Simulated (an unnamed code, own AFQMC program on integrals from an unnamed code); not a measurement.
**TiC (singlet): AFQMC on the coupled-cluster ladder at distance Ti1–C2 = 1.931 Å, def2-SVP**

Aim: compute TiC (singlet) with auxiliary-field quantum Monte Carlo on the same integrals as coupled cluster, and set the energies side by side.

Computed with the unnamed code, Gaussian basis, and an in-house AFQMC program on its integrals; all values are calculated. Level: def2-SVP, frozen cores.

The runs, in order: PBE (unrestricted); r2SCAN (unrestricted); PBE0 (unrestricted); B3LYP (unrestricted); wB97M-V (unrestricted); B2PLYP (unrestricted); CCSD(T) on RHF; CCSDT(Q) on RHF; Phaseless AFQMC, single-determinant trial on RHF; Free-projection AFQMC, CISD trial on RHF; Phaseless AFQMC, first-order trial on RHF; Phaseless AFQMC, single-determinant trial on RHF; UHF; CCSD(T) on UHF; CCSDT(Q) on UHF; Phaseless AFQMC, single-determinant trial on UHF; Phaseless AFQMC, first-order trial on UHF; Phaseless AFQMC, single-determinant trial on UHF.

9 further runs of the same task are left out: 9 that didn't finish.

**1. The system**

The geometry derives from a PBE0/def2-TZVP stationary point (not a proven minimum). One bond is set to the value named and the two fragments are kept rigid.

2 atoms, charge 0, spin multiplicity 1.

Atoms are counted from 1 here; the program's logs count them from 0.

Bond lengths: Ti1–C2 1.931 Å.

Coordinates:

```mol
CTi
  3D, bonds by distance, orders not assigned

  2  1  0  0  0  0  0  0  0  0999 V2000
    0.0000    0.0000    0.0000 Ti  0  0
    0.0000    0.0000    1.9310 C   0  0
  1  2  8  0
M  END
```

**2. PBE (unrestricted)**

The input, in.yaml:

```yaml
crystal:
  periodic: [false, false, false]
  atoms:
    - {symbol: Ti, position_ang: [0.000000, 0.000000, 0.000000]}
    - {symbol: C, position_ang: [0.000000, 0.000000, 1.931000]}
basis:
  gaussian: {orbitals: def2-SVP}
magnetization: {spin_polarized: true, initial_magnetization: 0}
hamiltonian: {xc: {name: PBE}}
output: {orbitals: {seedname: orbitals}}
```

The run is started by

```
$ dft run in.yaml --threads 1 --pin off --events-out ev --progress --plain --max-ram 1382MiB
```

The program printed, cut to the lines that bear on the results:

```text
Functional definition: PBE
  name "PBE"
  cite "Perdew, Burke & Ernzerhof, Phys. Rev. Lett. 77, 3865 (1996) doi:10.1103/PhysRevLett.77.3865"
  parent pbe
[...]
538 factors; their error is unknown
[...]
mean field -24133.72490994 eV, -886.8980320139 hartree, gradient 9.0e-6 eV, S^2 1.232227; 28 other end points of the search recorded, 0 dependent functions left out
reference -24133.72496304 eV, -886.8980339654 hartree; 14, 14 occupied and 31, 31 virtual orbitals, 538 factors
Total energy: -24133.72496304 eV, -886.8980339654 hartree
```

Wall time 19 s (1 thread of Intel Xeon 6975P-C (Granite Rapids), shared host).

From the report: ⟨S²⟩ of the determinant 1.232 (pure singlet: 0.00). The determinant is far from a pure spin state, so its energy mixes those of several spin states (harmless only where they are near-degenerate, as at dissociation).

**3. r2SCAN (unrestricted)**

Edit in.yaml of step 2 so:

```diff
@@ -8,3 +8,2 @@
 magnetization: {spin_polarized: true, initial_magnetization: 0}
-hamiltonian: {xc: {name: PBE}}
-output: {orbitals: {seedname: orbitals}}
+hamiltonian: {xc: {name: r2SCAN}}
```

Launched as before.

The program printed, cut to the lines that bear on the results:

```text
Functional definition: r2SCAN
  name "r2SCAN"
  cite "Furness, Kaplan, Ning, Perdew & Sun, J. Phys. Chem. Lett. 11, 8208 (2020) doi:10.1021/acs.jpclett.0c02405"
  cite "Furness, Kaplan, Ning, Perdew & Sun, J. Phys. Chem. Lett. 11, 9248 (2020) doi:10.1021/acs.jpclett.0c03077"
  parent r2scan
[...]
538 factors; their error is unknown
[...]
mean field -24139.72204896 eV, -887.1184228081 hartree, gradient 3.5e-6 eV, S^2 2.210547; 28 other end points of the search recorded, 0 dependent functions left out
reference -24139.72207933 eV, -887.1184239241 hartree; 14, 14 occupied and 31, 31 virtual orbitals, 538 factors
Total energy: -24139.72207933 eV, -887.1184239241 hartree
```

Run time: 36 s. Hardware: 1 thread of Intel Xeon 6975P-C (Granite Rapids), shared host.

From the report: ⟨S²⟩ of the determinant 2.211 (pure singlet: 0.00). The determinant is far from a pure spin state, so its energy mixes those of several spin states (harmless only where they are near-degenerate, as at dissociation).

**4. PBE0 (unrestricted)**

Edit in.yaml of step 3 so:

```diff
@@ -8,2 +8,3 @@
 magnetization: {spin_polarized: true, initial_magnetization: 0}
-hamiltonian: {xc: {name: r2SCAN}}
+hamiltonian: {xc: {name: PBE0}}
+output: {orbitals: {seedname: orbitals}}
```

Launched as before.

The program printed, cut to the lines that bear on the results:

```text
Functional definition: PBE0
  name "PBE0"
  cite "Adamo & Barone, J. Chem. Phys. 110, 6158 (1999) doi:10.1063/1.478522"
  cite "Perdew, Burke & Ernzerhof, Phys. Rev. Lett. 77, 3865 (1996) doi:10.1103/PhysRevLett.77.3865"
  parent pbe
[...]
496 factors; integrals over basis functions are off by at most 1.2e-3 eV
[...]
mean field -24134.20013259 eV, -886.9154961244 hartree, gradient 5.9e-6 eV, S^2 2.284626; 16 other end points of the search recorded, 0 dependent functions left out
reference -24134.20017256 eV, -886.9154975933 hartree; 14, 14 occupied and 31, 31 virtual orbitals, 496 factors
Total energy: -24134.20017256 eV, -886.9154975933 hartree
```

Run time: 11 s. Hardware: 1 thread of Intel Xeon 6975P-C (Granite Rapids), shared host.

From the report: ⟨S²⟩ of the determinant 2.285 (pure singlet: 0.00). The determinant is far from a pure spin state, so its energy mixes those of several spin states (harmless only where they are near-degenerate, as at dissociation).

**5. B3LYP (unrestricted)**

Edit in.yaml of step 4 so:

```diff
@@ -8,3 +8,2 @@
 magnetization: {spin_polarized: true, initial_magnetization: 0}
-hamiltonian: {xc: {name: PBE0}}
-output: {orbitals: {seedname: orbitals}}
+hamiltonian: {xc: {name: B3LYP}}
```

The command is unchanged.

The program printed, cut to the lines that bear on the results:

```text
Functional definition: B3LYP
  name "B3LYP"
  cite "Stephens, Devlin, Chabalowski & Frisch, J. Phys. Chem. 98, 11623 (1994) doi:10.1021/j100096a001"
  cite "Becke, Phys. Rev. A 38, 3098 (1988) doi:10.1103/PhysRevA.38.3098"
  cite "Lee, Yang & Parr, Phys. Rev. B 37, 785 (1988) doi:10.1103/PhysRevB.37.785"
  cite "Vosko, Wilk & Nusair, Can. J. Phys. 58, 1200 (1980) doi:10.1139/p80-159"
[...]
496 factors; integrals over basis functions are off by at most 1.2e-3 eV
[...]
mean field -24141.43747006 eV, -887.1814633706 hartree, gradient 3.7e-6 eV, S^2 2.109662; 25 other end points of the search recorded, 0 dependent functions left out
reference -24141.43767298 eV, -887.1814708279 hartree; 14, 14 occupied and 31, 31 virtual orbitals, 496 factors
Total energy: -24141.43767298 eV, -887.1814708279 hartree
```

Run time: 16 s. Hardware: 1 thread of Intel Xeon 6975P-C (Granite Rapids), shared host.

From the report: ⟨S²⟩ of the determinant 2.110 (pure singlet: 0.00). The determinant is far from a pure spin state, so its energy mixes those of several spin states (harmless only where they are near-degenerate, as at dissociation).

**6. wB97M-V (unrestricted)**

Edit in.yaml of step 5 so:

```diff
@@ -8,2 +8,3 @@
 magnetization: {spin_polarized: true, initial_magnetization: 0}
-hamiltonian: {xc: {name: B3LYP}}
+hamiltonian: {xc: {name: wB97M-V}}
+output: {orbitals: {seedname: orbitals}}
```

Same command.

The program printed, cut to the lines that bear on the results:

```text
Functional definition: wB97M-V
  name "wB97M-V"
  cite "Mardirossian & Head-Gordon, J. Chem. Phys. 144, 214110 (2016) doi:10.1063/1.4952647"
  cite "Becke, J. Chem. Phys. 107, 8554 (1997) doi:10.1063/1.475007"
  cite "Vydrov & Van Voorhis, J. Chem. Phys. 133, 244103 (2010) doi:10.1063/1.3521275"
  # Of w^i u^j: cxij and so on, Table III.
[...]
  gx(w, u) = 1 - cx + cx01*u + cx10*w
[...]
496 factors; integrals over basis functions are off by at most 1.2e-3 eV
96 factors; integrals over basis functions are off by at most 2.5e-4 eV
[...]
mean field -24138.88938538 eV, -887.0878229859 hartree, gradient 3.9e-6 eV, S^2 2.301156; 15 other end points of the search recorded, 0 dependent functions left out
reference -24138.88943445 eV, -887.0878247891 hartree; 14, 14 occupied and 31, 31 virtual orbitals, 496 factors
Total energy: -24138.88943445 eV, -887.0878247891 hartree
```

Run time: 41 s. Hardware: 1 thread of Intel Xeon 6975P-C (Granite Rapids), shared host; peak memory 0.26 GiB.

From the report: ⟨S²⟩ of the determinant 2.301 (pure singlet: 0.00). The determinant is far from a pure spin state, so its energy mixes those of several spin states (harmless only where they are near-degenerate, as at dissociation).

**7. B2PLYP (unrestricted)**

Edit in.yaml of step 6 so:

```diff
@@ -8,3 +8,3 @@
 magnetization: {spin_polarized: true, initial_magnetization: 0}
-hamiltonian: {xc: {name: wB97M-V}}
-output: {orbitals: {seedname: orbitals}}
+hamiltonian: {xc: {name: B2PLYP}}
+correlation: {electrons: outside_noble_gas}
```

Same command.

The program printed, cut to the lines that bear on the results:

```text
Functional definition: B2PLYP
  name "B2PLYP"
  cite "Grimme, J. Chem. Phys. 124, 034108 (2006) doi:10.1063/1.2148954"
  cite "Becke, Phys. Rev. A 38, 3098 (1988) doi:10.1103/PhysRevA.38.3098"
  cite "Lee, Yang & Parr, Phys. Rev. B 37, 785 (1988) doi:10.1103/PhysRevB.37.785"
[...]
496 factors; integrals over basis functions are off by at most 1.2e-3 eV
[...]
mean field -24131.66443087 eV, -886.8223108049 hartree, gradient 2.9e-6 eV, S^2 2.602913; 16 other end points of the search recorded, 0 dependent functions left out
10 core orbitals not correlated: weight in the atoms' cores, before any rotation towards them, 0.997 or more for the frozen orbitals, at most 0.002 for the correlated occupied ones
reference -24131.66455471 eV, -886.8223153560 hartree; 4, 4 occupied and 31, 31 virtual orbitals, 496 factors
second order -3.85453694 eV of doubles, -0.00000000 eV of singles
Total energy: -24132.70527969 eV, -886.8605612934 hartree
```

Wall time 17 s (1 thread of Intel Xeon 6975P-C (Granite Rapids), shared host).

From the report: ⟨S²⟩ of the determinant 2.603 (pure singlet: 0.00). The determinant is far from a pure spin state, so its energy mixes those of several spin states (harmless only where they are near-degenerate, as at dissociation).

**8. CCSD(T) on RHF**

The input, in.yaml:

```yaml
crystal:
  periodic: [false, false, false]
  atoms:
    - {symbol: Ti, position_ang: [0.000000, 0.000000, 0.000000]}
    - {symbol: C, position_ang: [0.000000, 0.000000, 1.931000]}
basis:
  gaussian: {orbitals: def2-SVP}
magnetization: {spin_polarized: false}
correlation: {method: ccsd_t, electrons: outside_noble_gas, hamiltonian_folder: ham}
```

Launched as before.

The program printed, cut to the lines that bear on the results:

```text
Functional definition: HF
  name "HF"
  cite "Fock, Z. Phys. 61, 126 (1930) doi:10.1007/BF01340294"
  parent pbe
[...]
496 factors; integrals over basis functions are off by at most 1.2e-3 eV
[...]
mean field -24103.85408193 eV, -885.8002993319 hartree, gradient 7.7e-6 eV, S^2 0.000000; 30 other end points of the search recorded, 0 dependent functions left out; unrestricted orbitals would lower it
[...]
second order -9.84355314 eV of doubles, -0.00000000 eV of singles
cycle   1  -8.48191517 eV  change   -2.2e-5 eV  update   4.3e-6
cycle   2  -8.48190748 eV  change    7.7e-6 eV  update   2.9e-6
perturbative correction -1.06069246 eV, -0.0389797289 hartree
WARN: the results are in doubt because among natural orbitals full CI differs from the method by -0.166 eV
Total energy: -24112.86865794 eV, -886.1315788900 hartree
In doubt: among natural orbitals full CI differs from the method by -0.166 eV
```

Wall time 13 s (1 thread of Intel Xeon 6975P-C (Granite Rapids), shared host).

From the report: correlation -9.5426 eV; T1 0.080; largest double amplitude 0.23. Mind the lines of doubt at the end of the log.

This run also writes the integrals to the folder ham.

**9. CCSDT(Q) on RHF**

Edit in.yaml of step 8 so:

```diff
@@ -8,2 +8,2 @@
 magnetization: {spin_polarized: false}
-correlation: {method: ccsd_t, electrons: outside_noble_gas, hamiltonian_folder: ham}
+correlation: {method: ccsdt_q, electrons: outside_noble_gas}
```

The command is unchanged.

The program printed, cut to the lines that bear on the results:

```text
Functional definition: HF
  name "HF"
  cite "Fock, Z. Phys. 61, 126 (1930) doi:10.1007/BF01340294"
  parent pbe
[...]
859 factors; integrals over basis functions are off by at most 1.7e-7 eV
[...]
mean field -24103.85412328 eV, -885.8003008513 hartree, gradient 6.0e-6 eV, S^2 0.000000; 30 other end points of the search recorded, 0 dependent functions left out; unrestricted orbitals would lower it
[...]
second order -9.84363305 eV of doubles, -0.00000000 eV of singles
cycle   1  -6.23894115 eV  change     3.6e0 eV  update   4.1e-1
[...]
cycle  38  -9.60652984 eV  change    3.0e-7 eV  update   2.6e-7
perturbative correction -0.39182641 eV, -0.0143993549 hartree
WARN: the results are in doubt because among natural orbitals full CI differs from the method by +0.083 eV
Total energy: -24113.32445245 eV, -886.1483290291 hartree
In doubt: among natural orbitals full CI differs from the method by +0.083 eV
```

Run time: 18 s. Hardware: 1 thread of Intel Xeon 6975P-C (Granite Rapids), shared host.

From the report: correlation -9.9984 eV; T1 0.099; largest double amplitude 0.46. The program marks this result as in doubt; its last lines say why.

**10. Phaseless AFQMC, single-determinant trial on RHF**

It reads the integrals that the CCSD(T) run on this determinant wrote.

The run is started by

```
$ afqmc ham --method phaseless --trial hf --walkers 160 --populations 1 --least-time 40 --time-step 0.005 --steps-per-block 20 --equilibration-blocks 160 --max-blocks 600 --target-error 0.00102 --factor-cut 1e-05 --seed 2044 --taylor-order 6
```

The program printed:

```text
orbitals 35  electrons 4 4  factors 302 of 496
reference energy -885.78089481 Eh
CCSD correlation -0.31170482 Eh in 21 cycles, weight of the determinant in the CISD state 0.6890
energy of the start -885.780895 Eh
 block  time / (1/Eh)  mean weight  energy / Eh
     1     0.100  1.0015  -885.831905
     2     0.200  1.0026  -885.861207
     3     0.300  1.0017  -885.900216
     4     0.400  1.0018  -885.926658
     5     0.500  1.0006  -885.943066
     6     0.600  1.0001  -885.959757
     7     0.700  1.0013  -885.980552
     8     0.800  1.0008  -885.992544
     9     0.900  1.0013  -886.002141
    10     1.000  0.9999  -886.018239
    20     2.000  0.9999  -886.048273
    39     3.900  1.0009  -886.145564
    58     5.800  0.9996  -886.056422
    77     7.700  1.0009  -886.169340
    96     9.600  1.0003  -886.069928
   115    11.500  1.0018  -886.080114
   134    13.400  1.0003  -886.092825
   153    15.300  1.0002  -886.067769
   172    17.200  1.0004  -886.013753
   191    19.100  0.9973  -886.119452
   210    21.000  1.0004  -886.108635
   229    22.900  1.0022  -886.192989
   248    24.800  1.0008  -886.170035
   267    26.700  0.9998  -886.111139
   286    28.600  0.9974  -886.035014
   305    30.500  1.0004  -886.298727
   324    32.400  0.9992  -886.076515
   343    34.300  1.0012  -886.176542
   362    36.200  0.9995  -886.085050
   381    38.100  1.0026  -886.067357
   400    40.000  0.9951  -886.101389
   419    41.900  1.0016  -886.146508
   438    43.800  1.0016  -886.077769
   457    45.700  0.9965  -886.108846
   476    47.600  0.9927  -886.187496
   495    49.500  0.9997  -886.103465
   514    51.400  1.0002  -886.113233
   533    53.300  1.0030  -886.020414
   552    55.200  0.9979  -886.117525
   571    57.100  1.0004  -886.041076
   590    59.000  0.9996  -886.030153
   609    60.900  1.0022  -886.000640
   628    62.800  0.9969  -886.130745
   647    64.700  1.0010  -886.054499
   666    66.600  0.9991  -886.114512
   685    68.500  1.0036  -886.220902
   704    70.400  1.0006  -886.045822
   723    72.300  0.9991  -886.049674
   742    74.200  0.9991  -886.158695
blocks merged  error / Eh  count
     1  0.002241  600
     2  0.002961  300
     4  0.003944  150
     8  0.005102  75
    16  0.006536  37
    32  0.006947  18
    64  0.008233  9
energy -886.099146 +/- 0.006947 Eh
```

Energy -24111.9861 ± 0.1890 eV. The run doesn't count as converged. Caveats: constraint bias not in the error; error above the target; large difference.

**11. Free-projection AFQMC, CISD trial on RHF**

It reads the integrals that the CCSD(T) run on this determinant wrote.

The run is started by

```
$ afqmc ham --method free --trial cisd --walkers 80 --time-step 0.03 --max-blocks 80 --target-error 0.00034 --factor-cut 1e-05 --seed 4433 --times 0,0.3,0.6,1.2,1.8,2.4,3.6,4.8,6 --taylor-order 8
```

The program printed:

```text
orbitals 35  electrons 4 4  factors 302 of 496
reference energy -885.78089481 Eh
CCSD correlation -0.31170482 Eh in 21 cycles, weight of the determinant in the CISD state 0.6890
repeat  energy at the last time / Eh  error
    10  -886.138625  0.015396
    20  -886.137965  0.009387
    30  -886.134120  0.008000
    40  -886.138603  0.007133
    50  -886.142367  0.006850
    60  -886.139348  0.006420
    70  -886.141570  0.005765
    80  -886.142352  0.005205
time / (1/Eh)  energy / Eh  error  mean overlap
  0.00  -886.092869  0.001759  1.4522
  0.30  -886.109753  0.001801  1.4531
  0.60  -886.119562  0.001799  1.4462
  1.20  -886.126040  0.001663  1.4742
  1.80  -886.129518  0.001968  1.4892
  2.40  -886.131306  0.002243  1.5143
  3.60  -886.136507  0.002589  1.5639
  4.80  -886.142258  0.004787  1.6249
  6.00  -886.142352  0.005205  1.7533
energy -886.142352 +/- 0.005205 Eh
```

Energy -24113.1618 ± 0.1416 eV. The run doesn't count as converged. Caveats: remainder of the start not in the error; error above the target; large difference.

**12. Phaseless AFQMC, first-order trial on RHF (settings varied)**

It reads the integrals that the CCSD(T) run on this determinant wrote.

The run is started by

```
$ afqmc ham --method phaseless --trial mp1 --walkers 40 --populations 1 --least-time 40 --time-step 0.01 --steps-per-block 5 --equilibration-blocks 200 --max-blocks 800 --target-error 0.00068 --factor-cut 1e-05 --seed 6131 --taylor-order 6
```

The program printed:

```text
orbitals 35  electrons 4 4  factors 302 of 496
reference energy -885.78089481 Eh
CCSD correlation -0.31170482 Eh in 21 cycles, weight of the determinant in the CISD state 0.6890
energy of the start -886.142638 Eh
 block  time / (1/Eh)  mean weight  energy / Eh
     1     0.050  0.9996  -886.127298
     2     0.100  1.0009  -886.120106
     3     0.150  0.9960  -886.113312
     4     0.200  0.9972  -886.100337
     5     0.250  0.9969  -886.108681
     6     0.300  0.9998  -886.104268
     7     0.350  0.9973  -886.099501
     8     0.400  0.9955  -886.096822
     9     0.450  0.9981  -886.087456
    10     0.500  0.9983  -886.088554
    26     1.300  0.9936  -886.078006
    51     2.550  1.0005  -886.109315
    76     3.800  1.0017  -886.081440
   101     5.050  1.0030  -886.144613
   126     6.300  0.9930  -886.114898
   151     7.550  1.0015  -886.137848
   176     8.800  1.0042  -886.114427
   201    10.050  1.0070  -886.108293
   226    11.300  0.9997  -886.085215
   251    12.550  1.0016  -886.087124
   276    13.800  1.0122  -886.216420
   301    15.050  1.0026  -886.151732
   326    16.300  0.9991  -886.127769
   351    17.550  0.9970  -886.087889
   376    18.800  0.9980  -886.103001
   401    20.050  1.0013  -886.129996
   426    21.300  0.9986  -886.115014
   451    22.550  1.0048  -886.121421
   476    23.800  1.0056  -886.167252
   501    25.050  0.9951  -886.127318
   526    26.300  0.9976  -886.128247
   551    27.550  0.9969  -886.106760
   576    28.800  1.0060  -886.165542
   601    30.050  0.9891  -886.068598
   626    31.300  1.0036  -886.124274
   651    32.550  1.0017  -886.076623
   676    33.800  0.9966  -886.147880
   701    35.050  1.0055  -886.192709
   726    36.300  0.9969  -886.118961
   751    37.550  0.9929  -886.133677
   776    38.800  1.0046  -886.162533
   801    40.050  1.0038  -886.097144
   826    41.300  1.0025  -886.067021
   851    42.550  1.0027  -886.164975
   876    43.800  0.9976  -886.061441
   901    45.050  1.0075  -886.124884
   926    46.300  0.9991  -886.055729
   951    47.550  0.9985  -886.153919
   976    48.800  1.0000  -886.130340
blocks merged  error / Eh  count
     1  0.001414  800
     2  0.001863  400
     4  0.002408  200
     8  0.003073  100
    16  0.003762  50
    32  0.003894  25
    64  0.004630  12
energy -886.120232 +/- 0.003894 Eh
```

Energy -24112.5599 ± 0.1060 eV. The run doesn't count as converged. Caveats: constraint bias not in the error; error above the target; large difference.

(Part 1 of 2 ends here.)
